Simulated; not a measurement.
# H₂Br (doublet): trial inputs and their diagnosis at distance H1–H2 along a hydrogen transfer = 1.016 Å

2 inputs are run for H₂Br (doublet) as typed; the log has to tell whether the result can be used and what must change.

Computed with an electronic-structure code, Gaussian basis. Level: the settings change from run to run.

4 further runs of the same task are left out: 1 for a mislabelled method, 2 that didn't finish, 1 set aside as unsound or not needed.

### 1 The geometry

The geometry derives from fragments relaxed apart (PBE0/def2-TZVP) and kept rigid, so it is no stationary point. A hydrogen atom is moved between rigid fragments. No spin-orbit coupling is included. The filled d shell of Br may be among the frozen orbitals whatever the setting's name suggests; the logs give the count.

3 atoms, charge 0, spin multiplicity 2.

Atoms are counted from 1 here; the program's logs count them from 0.

Bond lengths: H2–Br3 1.575 Å.

Geometry (Å):

```tsv
atom	x (Å)	y (Å)	z (Å)
H1	0.0000	0.0000	-1.2023
H2	0.0000	0.0000	-0.1863
Br3	0.0000	0.0000	1.3887
```

### 2 Attempt 1

Input file in.yaml:

```yaml
crystal:
  periodic: [false, false, false]
  atoms:
    - {symbol: H, position_ang: [0.000000, 0.000000, -1.202333]}
    - {symbol: H, position_ang: [0.000000, 0.000000, -0.186333]}
    - {symbol: Br, position_ang: [0.000000, 0.000000, 1.388667]}
basis:
  gaussian: {orbitals: aug-cc-pVDZ}
magnetization: {spin_polarized: false, initial_magnetization: 1}
correlation: {active_space: {window: {electrons: 1, orbitals: 2}, states: [{multiplicity: 2, weights: [1, 1, 1]}]}}
scf: {lower_state_search: full}
output: {forces: true}
```

Launch:

```
$ dft run in.yaml --threads 1 --pin off --events-out ev --progress --plain --max-ram 2393MiB
```

Standard output:

```text
Functional definition: HF
  name "HF"
  cite "Fock, Z. Phys. 61, 126 (1930) doi:10.1007/BF01340294"
  parent pbe
  exchange = exact_x
  correlation = 0
890 factors; integrals over basis functions are off by at most 2.6e-7 eV
mean field evaluation 1: about -70026.6788 eV, gradient 8.0e0 eV
mean field evaluation 2: about -70026.6793 eV, gradient 8.0e0 eV
mean field evaluation 4: about -70027.1046 eV, gradient 1.2e0 eV
mean field evaluation 8: about -70027.1402 eV, gradient 1.8e-1 eV
mean field evaluation 16: about -70025.4115 eV, gradient 2.0e0 eV
mean field evaluation 32: about -70010.6704 eV, gradient 2.6e1 eV
mean field evaluation 64: about -70025.4371 eV, gradient 1.0e-1 eV
mean field -70027.14156736 eV, -2573.4499864991 hartree, gradient 8.6e-7 eV, S^2 0.750000; 6 other end points of the search recorded, 0 dependent functions left out
reference -70027.14156736 eV, -2573.4499864991 hartree; 19, 18 occupied and 35, 36 virtual orbitals, 890 factors
Error: 3 states are sought, and the space of determinants holds 2 states of this symmetry and spin
```

Wall time 3 s (1 thread of Arm Neoverse N1, shared host).

Diagnosis: The run stopped with an error. It says: «3 states are sought, and the space of determinants holds 2 states of this symmetry and spin». Cure: ask for fewer states or enlarge the space.

### 3 Attempt 2

Input file in.yaml:

```yaml
crystal:
  periodic: [false, false, false]
  atoms:
    - {symbol: H, position_ang: [0.000000, 0.000000, -2.272049]}
    - {symbol: H, position_ang: [0.000000, 0.000000, -0.352113]}
    - {symbol: Br, position_ang: [0.000000, 0.000000, 2.624164]}
basis:
  gaussian: {orbitals: cc-pVTZ, fitting: {mean_field: def2-universal-jkfit}}
magnetization: {spin_polarized: false, initial_magnetization: 1}
hamiltonian: {pseudopotentials: {relativity: scalar}}
correlation: {method: ccsd, electrons: outside_noble_gas}
scf: {lower_state_search: full}
```

Launched as before.

Standard output, cut to the lines that bear on the results:

```text
Functional definition: HF
  name "HF"
  cite "Fock, Z. Phys. 61, 126 (1930) doi:10.1007/BF01340294"
  parent pbe
[...]
302 factors; integrals over basis functions are off by at most 1.6e0 eV
[...]
mean field -70697.06173025 eV, -2598.0690983973 hartree, gradient 1.7e-6 eV, S^2 0.750000; 13 other end points of the search recorded, 0 dependent functions left out
[...]
determinant -70697.06173025 eV, -2598.0690983973 hartree, with singles and doubles -70703.74617495 eV, -2598.3147472090 hartree
determinant -70697.03317200 eV, -2598.0680489007 hartree, with singles and doubles -70703.76545913 eV, -2598.3154558895 hartree
determinant -70696.03876520 eV, -2598.0315051249 hartree, with singles and doubles -70703.07525177 eV, -2598.2900912367 hartree
determinant -70694.12417667 eV, -2597.9611452940 hartree, with singles and doubles -70701.43198958 eV, -2598.2297024654 hartree
[...]
determinant -70697.03317200 eV, -2598.0680489007 hartree, with singles and doubles -70703.76621427 eV, -2598.3154836403 hartree
determinant -70696.11638211 eV, -2598.0343574938 hartree, with singles and doubles -70703.72511311 eV, -2598.3139732007 hartree
determinant -70696.11638211 eV, -2598.0343574938 hartree, with singles and doubles -70703.75279250 eV, -2598.3149903993 hartree
unrestricted determinant -70699.10704539 eV, -2598.1442623421 hartree, S^2 1.6113
14 core orbitals not correlated: weight in the atoms' cores, before any rotation towards them, 1.000 or more for the frozen orbitals, at most 0.000 for the correlated occupied ones
reference -70697.06173025 eV, -2598.0690983973 hartree; 5, 4 occupied and 52, 53 virtual orbitals, 302 factors
second order -5.05866666 eV of doubles, -0.08322493 eV of singles
cycle   1  -5.87888922 eV  change   -8.8e-1 eV  update   1.2e-1
[...]
cycle  14  -6.68289992 eV  change    5.2e-7 eV  update   6.5e-6
WARN: these amplitudes may be one of several solutions (largest doubles amplitude 0.41, level shift 0.76 eV)
Total energy: -70703.74463017 eV, -2598.3146904395 hartree
Relativity: scalar
```

Wall time 27 s (1 thread of Arm Neoverse N1, shared host).

What is wrong: The run converged, which proves nothing about the input. The coordinates are scaled by the bohr-ångström factor. The shortest distance is 1.92 Å, against 1.02 Å in the geometry of step 1. Its energy belongs to another geometry. Fix: restore the coordinates in ångström.

### 4 How the runs ended

```tsv
attempt	level	ended	cause	time
1	CASSCF(1,2)/aug-cc-pVDZ	stopped by an error	3 states are sought, and the space of determinants holds 2 states of this symmetry and spin	3 s
2	CCSD on ROHF/cc-pVTZ	converged	the coordinates are scaled by the bohr-ångström factor	27 s
```

1 stopped by an error, 1 converged. The input that converges on a wrong geometry or spin is the dangerous one: no error points at it, so geometry and ⟨S²⟩ have to be checked.
